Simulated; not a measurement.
# C₃H₁₂ClN₃Zr: one molecule under many settings, part 2 of 2

Gaussian basis; the settings change from run to run. The steps go on from the part before.

## 5. r2SCANh/def2-TZVP

Set apart from the defaults: charge +1, multiplicity 2, D3(BJ) with three-body dispersion.

Contents of in.yaml:

```yaml
crystal:
  periodic: [false, false, false]
  atoms:
    - {symbol: C, position_ang: [1.934320, 0.450198, -2.309233]}
    - {symbol: N, position_ang: [1.641044, -0.119505, -1.009047]}
    - {symbol: Zr, position_ang: [-0.214693, -0.093423, -0.201574]}
    - {symbol: Cl, position_ang: [-1.881855, -0.825678, -1.775486]}
    - {symbol: N, position_ang: [-0.560918, 1.796785, 0.433972]}
    - {symbol: C, position_ang: [-1.865362, 2.239764, 0.884761]}
    - {symbol: N, position_ang: [-0.163744, -1.273158, 1.442210]}
    - {symbol: C, position_ang: [-0.135295, -2.720050, 1.360436]}
    - {symbol: H, position_ang: [2.264084, -0.303279, -3.034145]}
    - {symbol: H, position_ang: [1.035174, 0.915066, -2.729712]}
    - {symbol: H, position_ang: [2.701597, 1.232273, -2.258214]}
    - {symbol: H, position_ang: [2.447154, -0.576032, -0.605014]}
    - {symbol: H, position_ang: [0.110108, 2.552342, 0.415006]}
    - {symbol: H, position_ang: [-2.573768, 1.403347, 0.873202]}
    - {symbol: H, position_ang: [-1.843241, 2.622549, 1.912387]}
    - {symbol: H, position_ang: [-2.291363, 3.018183, 0.240740]}
    - {symbol: H, position_ang: [-0.222870, -0.948588, 2.397570]}
    - {symbol: H, position_ang: [-1.028452, -3.183918, 1.795446]}
    - {symbol: H, position_ang: [-0.097486, -3.038801, 0.312390]}
    - {symbol: H, position_ang: [0.745536, -3.148073, 1.854296]}
basis:
  gaussian: {orbitals: def2-TZVP}
total_charge: 1
magnetization: {spin_polarized: true, initial_magnetization: 1}
hamiltonian: {xc: {name: r2SCANh}, dispersion: d3bjatm}
```

On the command line:

```bash
dft run in.yaml --threads 5 --pin off --events-out ev --progress --plain --max-ram 66560MiB --backend cuda --devices 0, --max-vram 37GiB
```

Output, cut to the lines that bear on the results:

```text
Functional definition: r2SCANh
  name "r2SCANh"
  cite "Bursch, Neugebauer, Ehlert & Grimme, J. Chem. Phys. 156, 134105 (2022) doi:10.1063/5.0086040"
  cite "Furness, Kaplan, Ning, Perdew & Sun, J. Phys. Chem. Lett. 11, 8208 (2020) doi:10.1021/acs.jpclett.0c02405"
  cite "Furness, Kaplan, Ning, Perdew & Sun, J. Phys. Chem. Lett. 11, 9248 (2020) doi:10.1021/acs.jpclett.0c03077"
  parent r2scan
[...]
2110 factors; their error is unknown
[...]
mean field -21574.71603550 eV, -792.8561904369 hartree, gradient 2.6e-5 eV, S^2 0.777294; 6 other end points of the search recorded, 0 dependent functions left out
reference -21574.71605867 eV, -792.8561912885 hartree; 40, 39 occupied and 295, 296 virtual orbitals, 2110 factors
Total energy: -21574.88841891 eV, -792.8625254102 hartree
```

Run time: 43 s. Hardware: 1 × H100 (card shared with other runs) with 5 threads of AMD EPYC 7R13, shared host; peak host memory 1.1 GiB.

⟨S²⟩ 0.777.

## 6. B3LYP5/def2-SVPD

Edit in.yaml of step 5 so:

```diff
@@ -24,5 +24,4 @@
 basis:
-  gaussian: {orbitals: def2-TZVP}
-total_charge: 1
-magnetization: {spin_polarized: true, initial_magnetization: 1}
-hamiltonian: {xc: {name: r2SCANh}, dispersion: d3bjatm}
+  gaussian: {orbitals: def2-SVPD}
+hamiltonian: {xc: {name: B3LYP5}}
+output: {forces: true}
```

Launched as before.

Output, cut to the lines that bear on the results:

```text
Functional definition: B3LYP5
  name "B3LYP5"
  cite "Stephens, Devlin, Chabalowski & Frisch, J. Phys. Chem. 98, 11623 (1994) doi:10.1021/j100096a001"
  cite "Becke, Phys. Rev. A 38, 3098 (1988) doi:10.1103/PhysRevA.38.3098"
  cite "Lee, Yang & Parr, Phys. Rev. B 37, 785 (1988) doi:10.1103/PhysRevB.37.785"
  cite "Vosko, Wilk & Nusair, Can. J. Phys. 58, 1200 (1980) doi:10.1139/p80-159"
[...]
2408 factors; their error is unknown
[...]
mean field -21568.86833015 eV, -792.6412912290 hartree, gradient 5.6e-5 eV, S^2 0.000000; 0 other end points of the search recorded, 0 dependent functions left out
[...]
reference -21568.86870446 eV, -792.6413049847 hartree; 40, 40 occupied and 237, 237 virtual orbitals, 2408 factors
Total energy: -21568.86870446 eV, -792.6413049847 hartree
Atom 0 at     1.934320     0.450198    -2.309233 Å, force    -0.001787     0.055175    -0.064491 eV/Å
[...]
Atom 10 at     2.701597     1.232273    -2.258214 Å, force     0.187146     0.177669    -0.000352 eV/Å
Atom 11 at     2.447154    -0.576032    -0.605014 Å, force     0.191469    -0.129033     0.152128 eV/Å
Atom 12 at     0.110108     2.552342     0.415006 Å, force     0.216420     0.168889    -0.014791 eV/Å
Atom 13 at    -2.573768     1.403347     0.873202 Å, force    -0.161705    -0.164775     0.004683 eV/Å
Atom 14 at    -1.843241     2.622549     1.912387 Å, force    -0.004407     0.100721     0.235944 eV/Å
Atom 15 at    -2.291363     3.018183     0.240740 Å, force    -0.105220     0.189452    -0.141746 eV/Å
Atom 16 at    -0.222870    -0.948588     2.397570 Å, force    -0.007505     0.133802     0.238244 eV/Å
Atom 17 at    -1.028452    -3.183918     1.795446 Å, force    -0.203863    -0.118542     0.106890 eV/Å
Atom 18 at    -0.097486    -3.038801     0.312390 Å, force     0.009730    -0.086492    -0.216347 eV/Å
Atom 19 at     0.745536    -3.148073     1.854296 Å, force     0.197692    -0.112480     0.122064 eV/Å
Dipole moment:     0.490574     0.215473     0.463443 e Å
```

Wall time 20 s (1 × H100 (card shared with other runs) with 5 threads of AMD EPYC 7R13, shared host); peak host memory 1 GiB.

Largest force 0.448 eV/Å, dipole 3.40 D.

## 7. HF/STO-3G

Edit in.yaml of step 6 so:

```diff
@@ -24,4 +24,3 @@
 basis:
-  gaussian: {orbitals: def2-SVPD}
-hamiltonian: {xc: {name: B3LYP5}}
-output: {forces: true}
+  gaussian: {orbitals: STO-3G}
+hamiltonian: {xc: {name: HF}}
```

On the command line:

```bash
dft run in.yaml --threads 5 --pin off --events-out ev --progress --plain --max-ram 66560MiB --backend cpu
```

Output:

```text
Functional definition: HF
  name "HF"
  cite "Fock, Z. Phys. 61, 126 (1930) doi:10.1007/BF01340294"
  parent pbe
  exchange = exact_x
  correlation = 0
1020 factors; integrals over basis functions are off by at most 1.0e-4 eV
mean field evaluation 1: about -115332.7207 eV, gradient 2.8e1 eV
mean field evaluation 2: about -115333.0190 eV, gradient 2.8e1 eV
mean field evaluation 4: about -115335.8713 eV, gradient 2.8e0 eV
mean field evaluation 8: about -115335.8949 eV, gradient 3.9e-2 eV
mean field -115335.89488926 eV, -4238.5159597030 hartree, gradient 8.5e-5 eV, S^2 0.000000; 0 other end points of the search recorded, 0 dependent functions left out
reference -115335.89488926 eV, -4238.5159597030 hartree; 54, 54 occupied and 24, 24 virtual orbitals, 1020 factors
Total energy: -115335.89488926 eV, -4238.5159597030 hartree
```

It took 1.3 s on 5 threads of AMD EPYC 7R13, shared host; peak memory 1 GiB.

## 8. wB97X/def2-TZVP

This run has relativity set to scalar.

Edit in.yaml of step 7 so:

```diff
@@ -24,3 +24,4 @@
 basis:
-  gaussian: {orbitals: STO-3G}
-hamiltonian: {xc: {name: HF}}
+  gaussian: {orbitals: def2-TZVP}
+hamiltonian: {xc: {name: wB97X}, pseudopotentials: {relativity: scalar}}
+output: {forces: true}
```

On the command line:

```bash
dft run in.yaml --threads 5 --pin off --events-out ev --progress --plain --max-ram 66560MiB --backend cuda --devices 0, --max-vram 37GiB
```

Output, cut to the lines that bear on the results:

```text
Functional definition: wB97X
  name "wB97X"
  cite "Chai & Head-Gordon, J. Chem. Phys. 128, 084106 (2008) doi:10.1063/1.2834918"
  cite "Becke, J. Chem. Phys. 107, 8554 (1997) doi:10.1063/1.475007"
[...]
  # The coefficients of nought are those of the uniform gas.
[...]
      + exact_x_lr(omega)
[...]
      + integral(e_c_pw_opposite_spin*poly(b97_u_opposite, 1, cos1, cos2, cos3, cos4))
2148 factors; their error is unknown
591 factors; integrals over basis functions are off by at most 8.6e-6 eV
[...]
mean field -21623.65310361 eV, -794.6545945192 hartree, gradient 2.8e-5 eV, S^2 0.000000; 0 other end points of the search recorded, 0 dependent functions left out
[...]
reference -21623.65303779 eV, -794.6545921003 hartree; 40, 40 occupied and 295, 295 virtual orbitals, 2148 factors
Total energy: -21623.65303779 eV, -794.6545921003 hartree
Relativity: scalar
[...]
Atom 10 at     2.701597     1.232273    -2.258214 Å, force    -0.037686    -0.036875     0.001418 eV/Å
Atom 11 at     2.447154    -0.576032    -0.605014 Å, force    -0.028216     0.030871    -0.024256 eV/Å
Atom 12 at     0.110108     2.552342     0.415006 Å, force    -0.038269    -0.029759     0.013130 eV/Å
Atom 13 at    -2.573768     1.403347     0.873202 Å, force     0.006411     0.005054    -0.000809 eV/Å
Atom 14 at    -1.843241     2.622549     1.912387 Å, force     0.001221    -0.021812    -0.049433 eV/Å
Atom 15 at    -2.291363     3.018183     0.240740 Å, force     0.026853    -0.036753     0.026798 eV/Å
Atom 16 at    -0.222870    -0.948588     2.397570 Å, force     0.012917    -0.027508    -0.042180 eV/Å
Atom 17 at    -1.028452    -3.183918     1.795446 Å, force     0.040028     0.028816    -0.018667 eV/Å
Atom 18 at    -0.097486    -3.038801     0.312390 Å, force    -0.000045     0.001938     0.005380 eV/Å
Atom 19 at     0.745536    -3.148073     1.854296 Å, force    -0.040534     0.022722    -0.024711 eV/Å
Dipole moment:     0.481949     0.211695     0.455397 e Å
```

Wall time 20 s (1 × H100 (card shared with other runs) with 5 threads of AMD EPYC 7R13, shared host); peak host memory 1.1 GiB.

Largest force 0.248 eV/Å, dipole 3.34 D.

## 9. PBE0-DH/ANO-RCC-VTZP

Edit in.yaml of step 8 so:

```diff
@@ -24,4 +24,4 @@
 basis:
-  gaussian: {orbitals: def2-TZVP}
-hamiltonian: {xc: {name: wB97X}, pseudopotentials: {relativity: scalar}}
+  gaussian: {orbitals: ANO-RCC-VTZP}
+hamiltonian: {xc: {name: PBE0-DH}}
 output: {forces: true}
```

The command is unchanged.

Output, cut to the lines that bear on the results:

```text
Functional definition: PBE0-DH
  name "PBE0-DH"
  cite "Brémond & Adamo, J. Chem. Phys. 135, 024106 (2011) doi:10.1063/1.3604569"
  cite "Perdew, Burke & Ernzerhof, Phys. Rev. Lett. 77, 3865 (1996) doi:10.1103/PhysRevLett.77.3865"
[...]
2728 factors; integrals over basis functions are off by at most 1.1e-3 eV
[...]
mean field -118233.93254685 eV, -4345.0168792588 hartree, gradient 1.2e-6 eV, S^2 0.000000; 0 other end points of the search recorded, 0 dependent functions left out
25 core orbitals not correlated: weight in the atoms' cores, before any rotation towards them, 1.000 or more for the frozen orbitals, at most 0.000 for the correlated occupied ones
reference -118233.93258863 eV, -4345.0168807943 hartree; 29, 29 occupied and 396, 396 virtual orbitals, 2728 factors
second order -59.41942773 eV of doubles, -0.00000000 eV of singles
[...]
Atom 10 at     2.701597     1.232273    -2.258214 Å, force    -0.117381    -0.123400    -0.001596 eV/Å
Atom 11 at     2.447154    -0.576032    -0.605014 Å, force    -0.145406     0.084519    -0.075069 eV/Å
Atom 12 at     0.110108     2.552342     0.415006 Å, force    -0.124867    -0.137551     0.005361 eV/Å
Atom 13 at    -2.573768     1.403347     0.873202 Å, force     0.105825     0.111757    -0.001237 eV/Å
Atom 14 at    -1.843241     2.622549     1.912387 Å, force     0.002415    -0.060243    -0.160648 eV/Å
Atom 15 at    -2.291363     3.018183     0.240740 Å, force     0.074367    -0.120614     0.096664 eV/Å
Atom 16 at    -0.222870    -0.948588     2.397570 Å, force     0.013116    -0.062573    -0.176199 eV/Å
Atom 17 at    -1.028452    -3.183918     1.795446 Å, force     0.136924     0.080344    -0.064774 eV/Å
Atom 18 at    -0.097486    -3.038801     0.312390 Å, force    -0.004606     0.051327     0.142550 eV/Å
Atom 19 at     0.745536    -3.148073     1.854296 Å, force    -0.135807     0.071103    -0.074040 eV/Å
Dipole moment:     0.481539     0.211526     0.454959 e Å
```

Run time: 37 s. Hardware: 1 × H100 (card shared with other runs) with 5 threads of AMD EPYC 7R13, shared host; peak host memory 4.6 GiB.

Largest force 0.187 eV/Å, dipole 3.34 D.

## 10. The runs in one table

| level | charge | multiplicity | geometry | functions | energy (eV) | time |
| --- | --- | --- | --- | --- | --- | --- |
| wB97X-V/x2c-TZVPPall | 0 | 3 | shaken | 475 | -118232.378 | 48 s |
| RPBE/def2-TZVPD | 0 | 1 | relaxed, point charge | 416 | -21590.157 | 19 s |
| BCCD(T)/def2-SVP | 0 | 1 | scaled | 193 | -21525.930 | 20 s |
| r2SCANh/def2-TZVP | 1 | 2 | relaxed | 335 | -21574.888 | 43 s |
| B3LYP5/def2-SVPD | 0 | 1 | relaxed | 277 | -21568.869 | 20 s |
| HF/STO-3G | 0 | 1 | relaxed | 78 | -115335.895 | 1.3 s |
| wB97X/def2-TZVP | 0 | 1 | relaxed | 335 | -21623.653 | 20 s |
| PBE0-DH/ANO-RCC-VTZP | 0 | 1 | relaxed | 450 | -118241.360 | 37 s |

## 11. Outcome

The summary covers parts 1 to 2.

```
                                         quantity                       value
                                             runs                           8
                                         quickest            HF/STO-3G, 1.3 s
                                          slowest  wB97X-V/x2c-TZVPPall, 48 s
spread of total energies, same state and geometry                  96672.5 eV
                  dipole, same state and geometry              3.34 to 3.40 D
```

In words: Run time spans a factor of 37, from HF/STO-3G to wB97X-V/x2c-TZVPPall. The jobs differ in tasks and options as well as level. Total energies at one charge and spin differ by 96672 eV between levels, so only differences within one level mean anything. Some of these runs are scalar-relativistic and others not, which shifts the totals of all-electron atoms past neon by several eV an atom and more; core potentials, where a basis has them, take the core out of the total altogether. At the PBE0-D4/def2-TZVP geometry and in the same state, the sound runs without point charges leave forces up to 0.45 eV/Å (B3LYP5/def2-SVPD). At that geometry and state the dipole changes by 2 % between the lowest and highest value.
